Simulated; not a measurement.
**Si₃H₆F₂: single points with varied inputs**

Aim: run Si₃H₆F₂ under a spread of inputs, and see what each costs and gives.

Program: an electronic-structure code, Gaussian basis. Level of theory: the settings change from run to run. These are calculated values, not measurements.

## (1) The relaxed structure

An earlier PBE0-D4 in a triple-zeta def2 set relaxation fixed the geometry.

SMILES `F[Si](F)([SiH3])[SiH3]`, 11 atoms, charge 0, spin multiplicity 1.

Atoms are counted from 1 here; the program's logs count them from 0.

Bond lengths: F1–Si2 1.601 Å, Si2–F3 1.601 Å, Si2–Si4 2.350 Å, Si2–Si5 2.350 Å, Si4–H6 1.487 Å, Si4–H7 1.487 Å, Si4–H8 1.486 Å, Si5–H9 1.487 Å, Si5–H10 1.486 Å, Si5–H11 1.487 Å. Angles: F1–Si2–F3 106.1°, F1–Si2–Si4 108.4°, F1–Si2–Si5 108.4°, F3–Si2–Si4 108.4°, F3–Si2–Si5 108.4°, Si4–Si2–Si5 116.7°, Si2–Si4–H6 109.0°, Si2–Si4–H7 109.0°, Si2–Si4–H8 110.6°, H6–Si4–H7 108.9°, H6–Si4–H8 109.7°, H7–Si4–H8 109.7°, Si2–Si5–H9 109.0°, Si2–Si5–H10 110.6°, Si2–Si5–H11 109.0°, H9–Si5–H10 109.7°, H9–Si5–H11 108.9°, H10–Si5–H11 109.7°.

Coordinates:

```csv
atom,x (Å),y (Å),z (Å)
F1,0.6485,-0.8254,1.9797
Si2,0.4200,-0.6575,0.4043
F3,1.1059,-1.9304,-0.2826
Si4,-1.8897,-0.7394,-0.0229
Si5,1.5569,1.2721,-0.3083
H6,-2.5464,0.4131,0.6492
H7,-2.1137,-0.6342,-1.4891
H8,-2.4708,-2.0106,0.4821
H9,0.9623,2.4585,0.3625
H10,3.0024,1.1812,0.0246
H11,1.3900,1.4156,-1.7789
```

## (2) PBEsol/6-31++G**

Set apart from the defaults: charge +1, multiplicity 2, atoms shaken by 0.03 Å.

Contents of in.yaml:

```yaml
crystal:
  periodic: [false, false, false]
  atoms:
    - {symbol: F, position_ang: [0.619863, -0.813430, 1.992938]}
    - {symbol: Si, position_ang: [0.427028, -0.650138, 0.439450]}
    - {symbol: F, position_ang: [1.043713, -1.913757, -0.317768]}
    - {symbol: Si, position_ang: [-1.922136, -0.744807, -0.042589]}
    - {symbol: Si, position_ang: [1.568893, 1.251528, -0.294457]}
    - {symbol: H, position_ang: [-2.547429, 0.377147, 0.666013]}
    - {symbol: H, position_ang: [-2.120805, -0.605224, -1.532753]}
    - {symbol: H, position_ang: [-2.486406, -2.029206, 0.480194]}
    - {symbol: H, position_ang: [0.998549, 2.500107, 0.357077]}
    - {symbol: H, position_ang: [3.045568, 1.185567, 0.014557]}
    - {symbol: H, position_ang: [1.373503, 1.468004, -1.747954]}
basis:
  gaussian: {orbitals: "6-31++G**"}
total_charge: 1
magnetization: {spin_polarized: true, initial_magnetization: 1}
hamiltonian: {xc: {name: PBEsol}}
output: {forces: true}
```

On the command line:

```
> dft run in.yaml --threads 4 --pin off --events-out ev --progress --plain --max-ram 10444MiB
```

The log of the run, shortened:

```text
Functional definition: PBEsol
  name "PBEsol"
  cite "Perdew et al., Phys. Rev. Lett. 100, 136406 (2008) doi:10.1103/PhysRevLett.100.136406"
  cite "Perdew, Burke & Ernzerhof, Phys. Rev. Lett. 77, 3865 (1996) doi:10.1103/PhysRevLett.77.3865"
  parent pbesol
[...]
1379 factors; their error is unknown
[...]
mean field -29078.82849432 eV, -1068.6272368283 hartree, gradient 2.4e-5 eV, S^2 0.751559; 4 other end points of the search recorded, 0 dependent functions left out
[...]
reference -29078.82858029 eV, -1068.6272399878 hartree; 33, 32 occupied and 110, 111 virtual orbitals, 1379 factors
Total energy: -29078.82858029 eV, -1068.6272399878 hartree
Atom 0 at     0.619863    -0.813430     1.992938 Å, force     0.030744    -0.017804     1.039859 eV/Å
Atom 1 at     0.427028    -0.650138     0.439450 Å, force     0.191349    -0.730499    -0.376289 eV/Å
Atom 2 at     1.043713    -1.913757    -0.317768 Å, force     0.077726    -0.197031    -0.199727 eV/Å
Atom 3 at    -1.922136    -0.744807    -0.042589 Å, force    -1.452343    -0.129008    -0.808447 eV/Å
Atom 4 at     1.568893     1.251528    -0.294457 Å, force     0.732266     2.318404    -0.397892 eV/Å
Atom 5 at    -2.547429     0.377147     0.666013 Å, force     0.111062     0.578670     0.376137 eV/Å
Atom 6 at    -2.120805    -0.605224    -1.532753 Å, force     0.419085    -0.031428     0.184296 eV/Å
Atom 7 at    -2.486406    -2.029206     0.480194 Å, force     0.484444    -0.200934     0.106458 eV/Å
Atom 8 at     0.998549     2.500107     0.357077 Å, force    -0.152603    -0.575788     0.179958 eV/Å
Atom 9 at     3.045568     1.185567     0.014557 Å, force    -0.216651    -0.564512     0.202840 eV/Å
Atom 10 at     1.373503     1.468004    -1.747954 Å, force    -0.225079    -0.450072    -0.307193 eV/Å
Dipole moment:    -0.383312     0.486576    -0.303832 e Å
```

It took 3.5 s on 4 threads of AMD EPYC 7B13, shared host; peak memory 0.31 GiB.

Largest force 2.464 eV/Å, ⟨S²⟩ 0.752.

## (3) wB97M-V/pcseg-2

Options: a point charge of 0.50 e beside it.

Contents of in.yaml:

```yaml
crystal:
  periodic: [false, false, false]
  atoms:
    - {symbol: F, position_ang: [0.648489, -0.825441, 1.979703]}
    - {symbol: Si, position_ang: [0.419984, -0.657505, 0.404278]}
    - {symbol: F, position_ang: [1.105874, -1.930357, -0.282594]}
    - {symbol: Si, position_ang: [-1.889703, -0.739388, -0.022888]}
    - {symbol: Si, position_ang: [1.556920, 1.272112, -0.308308]}
    - {symbol: H, position_ang: [-2.546400, 0.413079, 0.649192]}
    - {symbol: H, position_ang: [-2.113674, -0.634193, -1.489138]}
    - {symbol: H, position_ang: [-2.470822, -2.010559, 0.482098]}
    - {symbol: H, position_ang: [0.962316, 2.458499, 0.362544]}
    - {symbol: H, position_ang: [3.002420, 1.181176, 0.024626]}
    - {symbol: H, position_ang: [1.389999, 1.415576, -1.778915]}
basis:
  gaussian: {orbitals: pcseg-2, point_charges: [{charge: 0.50, position_ang: [5.512, 0.308, -0.259]}]}
hamiltonian: {xc: {name: wB97M-V}}
```

Launched as before.

The log of the run, shortened:

```text
Functional definition: wB97M-V
  name "wB97M-V"
  cite "Mardirossian & Head-Gordon, J. Chem. Phys. 144, 214110 (2016) doi:10.1063/1.4952647"
  cite "Becke, J. Chem. Phys. 107, 8554 (1997) doi:10.1063/1.475007"
  cite "Vydrov & Van Voorhis, J. Chem. Phys. 133, 244103 (2010) doi:10.1063/1.3521275"
  # Of w^i u^j: cxij and so on, Table III.
[...]
  gx(w, u) = 1 - cx + cx01*u + cx10*w
  gss(w, u) = css00 + css04*u^4 + css10*w + css20*w^2 + css43*w^4*u^3
  gos(w, u) = cos00 + cos10*w + (cos20 + cos21*u)*w^2 + (cos60 + cos61*u)*w^6
[...]
      + integral(e_c_pw_mod_opposite_spin*gos(b97_w_opposite, b97_u_opposite)) + vv10(b, c)
1396 factors; their error is unknown
315 factors; integrals over basis functions are off by at most 8.9e-6 eV
[...]
mean field -29167.41088038 eV, -1071.8825794727 hartree, gradient 3.5e-5 eV, S^2 0.000000; 0 other end points of the search recorded, 0 dependent functions left out
reference -29167.41095541 eV, -1071.8825822300 hartree; 33, 33 occupied and 213, 213 virtual orbitals, 1396 factors
Total energy: -29167.41095541 eV, -1071.8825822300 hartree
```

Run time: 6.5 s. Hardware: 4 threads of AMD EPYC 7B13, shared host; peak memory 0.7 GiB.

## (4) SPW92/cc-pVDZ

Edit in.yaml of step 3 so:

```diff
@@ -15,3 +15,4 @@
 basis:
-  gaussian: {orbitals: pcseg-2, point_charges: [{charge: 0.50, position_ang: [5.512, 0.308, -0.259]}]}
-hamiltonian: {xc: {name: wB97M-V}}
+  gaussian: {orbitals: cc-pVDZ}
+hamiltonian: {xc: {name: SPW92}}
+output: {forces: true}
```

The command is unchanged.

The log of the run, shortened:

```text
Functional definition: SPW92
  name "SPW92"
  cite "Dirac, Proc. Camb. Phil. Soc. 26, 376 (1930) doi:10.1017/S0305004100016108"
  cite "Slater, Phys. Rev. 81, 385 (1951) doi:10.1103/PhysRev.81.385"
  cite "Perdew & Wang, Phys. Rev. B 45, 13244 (1992) doi:10.1103/PhysRevB.45.13244"
[...]
1334 factors; their error is unknown
[...]
mean field -29035.87904424 eV, -1067.0488736502 hartree, gradient 2.5e-5 eV, S^2 0.000000; 0 other end points of the search recorded, 0 dependent functions left out
[...]
reference -29035.87908530 eV, -1067.0488751592 hartree; 33, 33 occupied and 79, 79 virtual orbitals, 1334 factors
Total energy: -29035.87908530 eV, -1067.0488751592 hartree
Atom 0 at     0.648489    -0.825441     1.979703 Å, force     0.234139    -0.173201     1.605463 eV/Å
Atom 1 at     0.419984    -0.657505     0.404278 Å, force    -0.999913     1.575413    -0.971645 eV/Å
Atom 2 at     1.105874    -1.930357    -0.282594 Å, force     0.699765    -1.298208    -0.698023 eV/Å
Atom 3 at    -1.889703    -0.739388    -0.022888 Å, force     0.532848     0.019642     0.098163 eV/Å
Atom 4 at     1.556920     1.272112    -0.308308 Å, force    -0.263002    -0.444769     0.164173 eV/Å
Atom 5 at    -2.546400     0.413079     0.649192 Å, force    -0.185014     0.315246     0.188927 eV/Å
Atom 6 at    -2.113674    -0.634193    -1.489138 Å, force    -0.064730     0.024127    -0.405602 eV/Å
Atom 7 at    -2.470822    -2.010559     0.482098 Å, force    -0.161777    -0.359459     0.143312 eV/Å
Atom 8 at     0.962316     2.458499     0.362544 Å, force    -0.159466     0.329551     0.187780 eV/Å
Atom 9 at     3.002420     1.181176     0.024626 Å, force     0.407567    -0.027891     0.095022 eV/Å
Atom 10 at     1.389999     1.415576    -1.778915 Å, force    -0.040417     0.039549    -0.407570 eV/Å
Dipole moment:    -0.143278     0.225784    -0.139235 e Å
```

It took 0.65 s on 4 threads of AMD EPYC 7B13, shared host.

Largest force 2.104 eV/Å, dipole 1.45 D.

## (5) PBEsol/6-31++G**

Set apart from the defaults: charge +1, multiplicity 2, restricted open-shell orbitals, coordinates scaled by 1.25, D3(BJ) dispersion.

Contents of in.yaml:

```yaml
crystal:
  periodic: [false, false, false]
  atoms:
    - {symbol: F, position_ang: [0.810611, -1.031802, 2.474629]}
    - {symbol: Si, position_ang: [0.524980, -0.821881, 0.505347]}
    - {symbol: F, position_ang: [1.382343, -2.412946, -0.353242]}
    - {symbol: Si, position_ang: [-2.362129, -0.924235, -0.028610]}
    - {symbol: Si, position_ang: [1.946150, 1.590140, -0.385385]}
    - {symbol: H, position_ang: [-3.183001, 0.516349, 0.811490]}
    - {symbol: H, position_ang: [-2.642092, -0.792742, -1.861422]}
    - {symbol: H, position_ang: [-3.088527, -2.513199, 0.602623]}
    - {symbol: H, position_ang: [1.202895, 3.073124, 0.453180]}
    - {symbol: H, position_ang: [3.753025, 1.476470, 0.030783]}
    - {symbol: H, position_ang: [1.737499, 1.769470, -2.223644]}
basis:
  gaussian: {orbitals: "6-31++G**"}
total_charge: 1
magnetization: {spin_polarized: false, initial_magnetization: 1}
hamiltonian: {xc: {name: PBEsol}, dispersion: d3bj}
```

Launched as before.

The log of the run:

```text
Functional definition: PBEsol
  name "PBEsol"
  cite "Perdew et al., Phys. Rev. Lett. 100, 136406 (2008) doi:10.1103/PhysRevLett.100.136406"
  cite "Perdew, Burke & Ernzerhof, Phys. Rev. Lett. 77, 3865 (1996) doi:10.1103/PhysRevLett.77.3865"
  parent pbesol
  exchange = pbesol_x
  correlation = pbesol_c
1379 factors; their error is unknown
mean field evaluation 1: about -29056.0089 eV, gradient 9.1e1 eV
mean field evaluation 2: about -28485.3521 eV, gradient 3.0e2 eV
mean field evaluation 4: about -29059.4323 eV, gradient 4.7e1 eV
mean field evaluation 8: about -29071.2247 eV, gradient 1.0e0 eV
mean field evaluation 16: about -29071.1586 eV, gradient 9.1e-3 eV
mean field evaluation 32: about -29067.5913 eV, gradient 2.4e1 eV
mean field evaluation 64: about -29071.0026 eV, gradient 5.4e0 eV
mean field -29071.15862749 eV, -1068.3453744211 hartree, gradient 1.5e-5 eV, S^2 0.750000; 6 other end points of the search recorded, 0 dependent functions left out
reference -29071.15869918 eV, -1068.3453770556 hartree; 33, 32 occupied and 110, 111 virtual orbitals, 1379 factors
Total energy: -29071.30636979 eV, -1068.3508038506 hartree
```

It took 5.5 s on 4 threads of AMD EPYC 7B13, shared host; peak memory 0.29 GiB.

## (6) HF/def2-TZVPD

Options: a grid of angular degree 11.

Contents of in.yaml:

```yaml
crystal:
  periodic: [false, false, false]
  atoms:
    - {symbol: F, position_ang: [0.648489, -0.825441, 1.979703]}
    - {symbol: Si, position_ang: [0.419984, -0.657505, 0.404278]}
    - {symbol: F, position_ang: [1.105874, -1.930357, -0.282594]}
    - {symbol: Si, position_ang: [-1.889703, -0.739388, -0.022888]}
    - {symbol: Si, position_ang: [1.556920, 1.272112, -0.308308]}
    - {symbol: H, position_ang: [-2.546400, 0.413079, 0.649192]}
    - {symbol: H, position_ang: [-2.113674, -0.634193, -1.489138]}
    - {symbol: H, position_ang: [-2.470822, -2.010559, 0.482098]}
    - {symbol: H, position_ang: [0.962316, 2.458499, 0.362544]}
    - {symbol: H, position_ang: [3.002420, 1.181176, 0.024626]}
    - {symbol: H, position_ang: [1.389999, 1.415576, -1.778915]}
basis:
  gaussian: {orbitals: def2-TZVPD, final_grid: {core_spheres: 5, valence_spheres: 4, degree: 11}}
hamiltonian: {xc: {name: HF}}
```

Launched as before.

The log of the run:

```text
Functional definition: HF
  name "HF"
  cite "Fock, Z. Phys. 61, 126 (1930) doi:10.1007/BF01340294"
  parent pbe
  exchange = exact_x
  correlation = 0
1768 factors; their error is unknown
mean field evaluation 1: about -29096.6980 eV, gradient 3.8e1 eV
mean field evaluation 2: about -29099.2935 eV, gradient 2.5e1 eV
mean field evaluation 4: about -29100.2062 eV, gradient 5.8e-1 eV
mean field evaluation 8: about -29100.3692 eV, gradient 2.8e-1 eV
mean field -29100.36927657 eV, -1069.4188459753 hartree, gradient 8.9e-5 eV, S^2 0.000000; 0 other end points of the search recorded, 0 dependent functions left out
reference -29100.36927657 eV, -1069.4188459753 hartree; 33, 33 occupied and 230, 230 virtual orbitals, 1768 factors
Total energy: -29100.36927657 eV, -1069.4188459753 hartree
```

Run time: 1.7 s. Hardware: 4 threads of AMD EPYC 7B13, shared host; peak memory 0.65 GiB.

[end of part 1 of 2]
